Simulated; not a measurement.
InSnTe2 under changes of volume

One of the cells (31.198 Å³/atom); the others are scaled copies at fixed shape and fractional positions:

```
Te Sn In
1.0
     2.23243    1.28889    7.22834
    -2.23243    1.28889    7.22834
     0.00000   -2.57779    7.22834
Te Sn In
2 1 1
Direct
  0.25088 0.25088 0.25088
  0.74912 0.74912 0.74912
  0.50000 0.50000 0.50000
  0.00000 0.00000 0.00000
```

The cell comes from a database or a generator and needn't be the stable form of this composition.

| Property | Result |
| --- | --- |
| Program | unnamed code |
| Functional | r2SCAN |
| Potentials or basis | built-in PAW |
| Cutoff | 500 eV (not typed: the program's choice for these potentials) |
| k mesh | 7 × 7 × 7 |
| Occupations | fermi-dirac, width 0.05 eV |
| Spin | no spin polarisation |

| volume (Å³/atom) | energy over the lowest point (meV/atom) | pressure (GPa) | largest force (eV/Å) |
| --- | --- | --- | --- |
| 29.326 | ? | ? | ? |
| 29.950 | 7.73 | 2.0 | 0.029 |
| 30.574 | 1.89 | 1.0 | 0.014 |
| 31.198 | 0.00 | 0.0 | 0.001 |
| 31.822 | 1.62 | -0.8 | 0.016 |
| 32.446 | 6.39 | -1.6 | 0.031 |
| 33.070 | 13.95 | -2.3 | 0.046 |

What does the run at 29.326 Å³/atom give?

Energy over the lowest point 17.95 meV/atom; pressure 3.2 GPa; largest force 0.044 eV/Å.

Worked out: A Birch-Murnaghan fit of order 3 (a polynomial in V^(-2/3)) to the other rows has its minimum at 31.21 Å³/atom with B0 = V·E''(V) = 45 GPa and B' = 4.7 at fixed shape and positions, which overstates the stiffness. It gives 18.00 meV/atom at 29.326 Å³/atom, against the run's 17.95, and -dE/dV = 3.2 GPa, against 3.2.

Energies are extrapolated to zero smearing.

Caveats: the PAW data sets come from PBE, with cores solved anew for the run's functional, which leaves a small shift of forces and pressure.

Time and hardware: 7 timed runs behind this (r2SCAN single point; inputs of 4 atoms) needed 13 to 17 s of wall time each (median 14 s), on 2 threads of Arm Neoverse V2. Launch command: `dft run input.yaml --threads 2 --pin off --max-ram 5632MiB --backend cpu --events-out ev --progress --plain --runs-dir out`. The hosts were shared, and the program was a development build.
